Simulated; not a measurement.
# CaO: random displacements

Aim: for CaO, compute energies and forces of randomly disturbed cells.

The COD cell was measured well above room temperature, so it is larger than a cold one.

Method: DFT LDA, scalar-relativistic, plane waves, PAW.

### 1 The starting structure

The structure is cubic, space group Fm-3m (No. 225). The conventional cell has a = 4.898 Å, b = 4.898 Å, c = 4.898 Å, α = 90.00°, β = 90.00°, γ = 90.00°. Ca (site symmetry m-3m) has 6 O at 2.45 Å as nearest neighbours. Around O (site symmetry m-3m) lie 6 Ca at 2.45 Å.

Structure file:

```xyz
8
Lattice="4.8980 0.0000 0.0000 0.0000 -4.8980 0.0000 0.0000 0.0000 -4.8980" Properties=species:S:1:pos:R:3 pbc="T T T"
Ca    0.0000   -2.4490   -2.4490
Ca    2.4490    0.0000   -2.4490
Ca    2.4490   -2.4490    0.0000
Ca    0.0000    0.0000    0.0000
O     2.4490    0.0000    0.0000
O     0.0000   -2.4490    0.0000
O     0.0000    0.0000   -2.4490
O     2.4490   -2.4490   -2.4490
```

The cell is taken as given, not relaxed at this level.

### 2 The reference cell

The cell is repeated 4 times, 8 atoms in all. The reference gives a free energy of -9326.0196 eV, pressure -11.80 GPa, largest force 0.000 eV/Å and gap on the mesh 3.50 eV. It was computed beforehand with the settings of the runs below.

### 3 The scan: random displacements

All atoms are moved at random with no net shift, in some cells together with a random strain.

### 4 Point rms move = 0.547 Å

Input file input.yaml:

```yaml
crystal:
  lattice:
    - [4.8475935743, -0.016457485, 0.0138413882]
    - [0.016457485, -4.8549805117, -0.0070814472]
    - [-0.0138413882, -0.0070814472, -4.8522880842]
  atoms:
    - { symbol: Ca, position: [-0.08768768, 0.5530039685, 0.4822863018] }
    - { symbol: Ca, position: [0.5212622252, 0.0088583436, 0.4619846615] }
    - { symbol: Ca, position: [0.5794943588, 0.5140989588, 0.0818334366] }
    - { symbol: Ca, position: [-0.005378913, 0.10594325, -0.0131486827] }
    - { symbol: O, position: [0.6225020298, -0.0087184332, 0.0165087203] }
    - { symbol: O, position: [-0.0209305925, 0.3953002961, -0.0025850781] }
    - { symbol: O, position: [-0.0265614306, 0.0580167975, 0.4224625901] }
    - { symbol: O, position: [0.4173000024, 0.3734968188, 0.5506580506] }
basis:
  ecutwfc: 420
kpoints:
  mp_grid: { grid: [6, 6, 6] }
hamiltonian:
  xc: lda
scf:
  occupations: { method: gaussian, width: 0.05 }
output:
  forces: true
  stress: true
  eigenvalues: true
```

Command:

```console
$ dft run input.yaml --threads 2 --pin off --max-ram 2560MiB --backend cpu --events-out ev --progress --plain --runs-dir out
```

Standard output, cut to the lines that bear on the results:

```text
Warning: RAYON_NUM_THREADS=2 ignored (pool sized by the plan → 2); use --threads N
[...]
Pseudopotentials: kind: paw
Pseudopotential: Ca, paw, valence charge 10, recommended cutoff 420 eV (normal), Ca.paw
Pseudopotential: O, paw, valence charge 6, recommended cutoff 420 eV (normal), O.paw
Functional definition: SPW92
[...]
Crystal: 8 atoms, lattice volume = 114.196 Å³
Basis set: ecut = 420 eV, 2225 PW (Γ)
Bands: 40, of which v1, the nominal top of the filled ones, is band 32 counted from 1 (31 counted from 0)
Symmetry: 1 space group operations
Space group: P1 (ITA 1), of the structure as read, at distance tolerance 4.9e-5 Å
k-points: 112 of 216 (time reversal used)
[...]
SCF iter   1: F=—  HF=-9312.484688 eV  |F-HF|=—  |Δ(HF+E_count)|=         —  Δρ=2.20e-2  dr2=5.67e-1  ethr=1.77e-3  ⟨swp⟩=10.6  Hψ=25363  notcnv=0
[...]
SCF iter   9: F=-9312.345213 eV  HF=-9312.345213 eV  |F-HF|=4.66e-9  |Δ(HF+E_count)|=   5.38e-8  Δρ=5.00e-6  dr2=3.36e-8  ethr=1.56e-10  ⟨swp⟩=10.2  Hψ=18194  notcnv=0
[...]
SCF converged after 9 iterations
Free energy (F): -9312.345213 eV
[...]
E sigma→0 (E₀):  -9312.345213 eV
Fermi energy:    9.371467 eV
[...]
--- Forces (eV/Å), atoms counted from 1 ---
  atom   1  Ca     3.29111651     1.10314648    -1.73354711
  atom   2  Ca    -0.76144627     2.25042047    -0.91912365
  atom   3  Ca    -3.90880927    -0.13089133     2.60222680
  atom   4  Ca     7.93315663    32.51265703     3.31916703
  atom   5  O     -5.71598588     1.69391363     0.11847712
  atom   6  O     -1.62243079   -32.79649724    -1.32305262
  atom   7  O     -0.07006935     0.92875858    -2.29900233
  atom   8  O      0.85448128    -5.56148031     0.23477042
[...]
--- Stress (GPa, compression-positive) ---
       14.324065       4.662881      -3.435401
        4.662880      64.393591       5.527696
       -3.435401       5.527697       2.122055
  P = ⅓ Tr σ = 26.9466 GPa (269.466 kbar)
--- Band table (eV; the first three rows and the last of 112) ---
[...]
```

Run time: 49 s. Hardware: 2 threads of an Arm CPU, shared host; peak memory 0.57 GiB.

### 5 rms move = 0.205 Å

Input file input.yaml:

```yaml
crystal:
  lattice:
    - [4.898, 0.0, 0.0]
    - [0.0, -4.898, 0.0]
    - [0.0, 0.0, -4.898]
  atoms:
    - { symbol: Ca, position: [0.0321463024, 0.4646436828, 0.5156643298] }
    - { symbol: Ca, position: [0.521620844, 0.0097699621, 0.4483123017] }
    - { symbol: Ca, position: [0.5090512756, 0.5299168645, 0.0328498064] }
    - { symbol: Ca, position: [-0.0174987016, -0.0176686897, 0.0273524725] }
    - { symbol: O, position: [0.479614969, 0.0033059042, 0.0177756229] }
    - { symbol: O, position: [-0.0074108416, 0.4939594493, 0.0148377895] }
    - { symbol: O, position: [0.0130698872, 0.0249166998, 0.4572176855] }
    - { symbol: O, position: [0.469406265, 0.4911561268, 0.4859899918] }
basis:
  ecutwfc: 420
kpoints:
  mp_grid: { grid: [6, 6, 6] }
hamiltonian:
  xc: lda
scf:
  occupations: { method: gaussian, width: 0.05 }
output:
  forces: true
  stress: true
  eigenvalues: true
```

Command:

```console
$ dft run input.yaml --threads 2 --pin off --max-ram 2560MiB --backend cpu --events-out ev --progress --plain --runs-dir out
```

Standard output, cut to the lines that bear on the results:

```text
Warning: RAYON_NUM_THREADS=2 ignored (pool sized by the plan → 2); use --threads N
[...]
[... 4 set-up lines as earlier in the session ...]
[...]
Crystal: 8 atoms, lattice volume = 117.505 Å³
Basis set: ecut = 420 eV, 2301 PW (Γ)
Bands: 40, of which v1, the nominal top of the filled ones, is band 32 counted from 1 (31 counted from 0)
[... 2 set-up lines as earlier in the session ...]
k-points: 112 of 216 (time reversal used)
[...]
SCF iter   1: F=—  HF=-9325.115239 eV  |F-HF|=—  |Δ(HF+E_count)|=         —  Δρ=1.58e-2  dr2=2.91e-1  ethr=1.77e-3  ⟨swp⟩=9.7  Hψ=22274  notcnv=0
[...]
SCF iter   8: F=-9325.043156 eV  HF=-9325.043156 eV  |F-HF|=1.15e-8  |Δ(HF+E_count)|=   5.41e-8  Δρ=4.13e-6  dr2=1.70e-8  ethr=1.56e-10  ⟨swp⟩=8.4  Hψ=14995  notcnv=0
[...]
SCF converged after 8 iterations
Free energy (F): -9325.043156 eV
[...]
E sigma→0 (E₀):  -9325.043156 eV
Fermi energy:    8.397228 eV
[...]
--- Forces (eV/Å), atoms counted from 1 ---
  atom   1  Ca    -0.74723871    -0.86710997    -0.05833639
  atom   2  Ca    -0.79848799    -0.08370874    -2.11694070
  atom   3  Ca    -0.48772272     1.00604623     1.14546061
  atom   4  Ca     0.92359960    -0.52118313     1.41534072
  atom   5  O      0.56485880     0.25074273     0.70777286
  atom   6  O     -0.16765390    -0.28922125     0.17228086
  atom   7  O     -0.45054259     0.80518807    -1.05218459
  atom   8  O      1.16317072    -0.30073085    -0.21336441
[...]
--- Stress (GPa, compression-positive) ---
       -7.523209      -0.370814       0.779246
       -0.370814      -7.388399       0.804816
        0.779246       0.804816      -3.013517
  P = ⅓ Tr σ = -5.9750 GPa (-59.750 kbar)
--- Band table (eV; the first three rows and the last of 112) ---
[...]
```

Run time: 44 s. Hardware: 2 threads of an Arm CPU, shared host; peak memory 0.58 GiB.

### 6 At rms move = 0.405 Å

Input file input.yaml:

```yaml
crystal:
  lattice:
    - [4.898, 0.0, 0.0]
    - [0.0, -4.898, 0.0]
    - [0.0, 0.0, -4.898]
  atoms:
    - { symbol: Ca, position: [-0.0151167182, 0.5137613829, 0.5061272734] }
    - { symbol: Ca, position: [0.520932821, 0.1017845936, 0.4936241129] }
    - { symbol: Ca, position: [0.4502723473, 0.4967690983, 0.056919516] }
    - { symbol: Ca, position: [0.1132298505, -0.0740504607, -0.0925989899] }
    - { symbol: O, position: [0.4420842748, -0.00825067, -0.0208659444] }
    - { symbol: O, position: [-0.0218517635, 0.5176390495, -0.0119242797] }
    - { symbol: O, position: [-0.012997194, -0.0465001494, 0.5146373166] }
    - { symbol: O, position: [0.523446382, 0.4988471558, 0.554080995] }
basis:
  ecutwfc: 420
kpoints:
  mp_grid: { grid: [6, 6, 6] }
hamiltonian:
  xc: lda
scf:
  occupations: { method: gaussian, width: 0.05 }
output:
  forces: true
  stress: true
  eigenvalues: true
```

Command:

```console
$ dft run input.yaml --threads 2 --pin off --max-ram 2560MiB --backend cpu --events-out ev --progress --plain --runs-dir out
```

Standard output:

```text
Warning: RAYON_NUM_THREADS=2 ignored (pool sized by the plan → 2); use --threads N
Engine: dft, aarch64-unknown-linux-gnu
[... 4 set-up lines as earlier in the session ...]
  exchange = slater_x
  correlation = pw_c
Crystal: 8 atoms, lattice volume = 117.505 Å³
Basis set: ecut = 420 eV, 2301 PW (Γ)
Bands: 40, of which v1, the nominal top of the filled ones, is band 32 counted from 1 (31 counted from 0)
[... 2 set-up lines as earlier in the session ...]
k-points: 112 of 216 (time reversal used)
Non-local potential: Ca, projectors of the file, l = 0: 3, l = 1: 2, l = 2: 2
Non-local potential: O, projectors of the file, l = 0: 2, l = 1: 2, l = 2: 1
PAW form: soft (Blöchl's): semilocal exchange-correlation on the pseudo side does not see the compensation charge
PAW frozen core: Ca, regenerated for the run's functional, and the local potential with it (the file was generated under x = pbe(κ = 0.804, μ = 0.2195149727645171), c = pbe(β = 0.06672455060314922))
PAW frozen core: O, regenerated for the run's functional, and the local potential with it (the file was generated under x = pbe(κ = 0.804, μ = 0.2195149727645171), c = pbe(β = 0.06672455060314922))
PAW one-centre angular grid: Ca, 110 points (default); XC on 64 Gauss nodes
PAW one-centre angular grid: O, 110 points (default); XC on 64 Gauss nodes
Initial density: superposition of atomic densities (neutral atoms: chi_scale 0, normalization atom), corrected by the library's trained network
Initial wavefunctions: pseudopotential atomic-orbital guess
Functional: x = slater, c = lda
SCF iter   1: F=—  HF=-9320.398344 eV  |F-HF|=—  |Δ(HF+E_count)|=         —  Δρ=1.59e-2  dr2=3.03e-1  ethr=1.77e-3  ⟨swp⟩=11.1  Hψ=23972  notcnv=0
preconditioner: auto → Resta (q_TF=auto, 2.466 Å⁻¹)  ε∞=3.5  [insulator: Δε(μ)=3.111 eV  Ē_g=16.148 eV  σ=0.050 eV  W_gap=1.00  n_scr=26 (ndim 8)  ℏωp=25.6 eV  f_vac=0.014  D(μ)=0.00/eV (n_scr^D=0)  ε∞_Penn≈3.5]
SCF iter   2: F=—  HF=-9320.339127 eV  |F-HF|=—  |Δ(HF+E_count)|=   5.92e-2  Δρ=7.68e-3  dr2=4.04e-2  ethr=4.74e-4  ⟨swp⟩=2.1  Hψ=7656  notcnv=0  defer=318
SCF iter   3: F=—  HF=-9320.329684 eV  |F-HF|=—  |Δ(HF+E_count)|=   9.44e-3  Δρ=2.57e-3  dr2=5.95e-3  ethr=6.30e-5  ⟨swp⟩=2.0  Hψ=6420  notcnv=0  defer=206
automatic band count: iteration 3 solves 39 bands in place of 40: the levels show a gap, and the empty bands left out lie too high to hold charge; the band table lists the bands solved (type scf.n_extra_bands for more)
SCF iter   4: F=—  HF=-9320.328213 eV  |F-HF|=—  |Δ(HF+E_count)|=   1.47e-3  Δρ=8.17e-4  dr2=6.63e-4  ethr=9.29e-6  ⟨swp⟩=3.0  Hψ=7751  notcnv=0  defer=206
SCF iter   5: F=—  HF=-9320.328106 eV  |F-HF|=—  |Δ(HF+E_count)|=   1.07e-4  Δρ=2.93e-4  dr2=8.24e-5  ethr=1.04e-6  ⟨swp⟩=2.0  Hψ=5909  notcnv=0  defer=206
SCF iter   6: F=—  HF=-9320.328103 eV  |F-HF|=—  |Δ(HF+E_count)|=   3.08e-6  Δρ=6.32e-5  dr2=3.99e-6  ethr=1.29e-7  ⟨swp⟩=2.0  Hψ=5638  notcnv=0  defer=206
SCF iter   7: F=—  HF=-9320.328105 eV  |F-HF|=—  |Δ(HF+E_count)|=   1.58e-6  Δρ=3.81e-5  dr2=1.55e-6  ethr=6.24e-9  ⟨swp⟩=2.0  Hψ=5917  notcnv=0  defer=206
Error: SIGTERM received: cancelled by the caller after 7 completed SCF iterations
```

Run time: 33 s. Hardware: 2 threads of an Arm CPU, shared host.

Time ran out before the run ended; nothing from it is used below.

### 7 The scan collected

Collected from the runs (energy zero: the undisturbed cell):

| rms move (Å) | ΔE (meV/atom) | largest force (eV/Å) | shortest distance (Å) | pressure (GPa) | gap on the mesh (eV) |
| --- | --- | --- | --- | --- | --- |
| 0.000 | 0.0 | 0.00 | 2.45 | -11.8 | 3.50 |
| 0.205 | 122.1 | 2.26 | 2.12 | -6.0 | 3.81 |
| 0.547 | 1709.3 | 33.63 | 1.41 | 26.9 | 1.90 |

### 8 What came out

| quantity | value |
| --- | --- |
| costliest cell | 1709.3 meV/atom at an rms move of 0.547 Å |

The cost runs from 122.1 to 1709.3 meV/atom. Energy over the square of the rms move lies between 2.9 and 5.7 eV/Å² per atom; a harmonic solid under isotropic random moves would keep it roughly constant, while strain and close contacts change it. The gap on the mesh stays between 1.90 and 3.81 eV. Where forces pass 15 eV/Å atoms stand far too close, the PAW spheres overlap strongly and those numbers are rough.
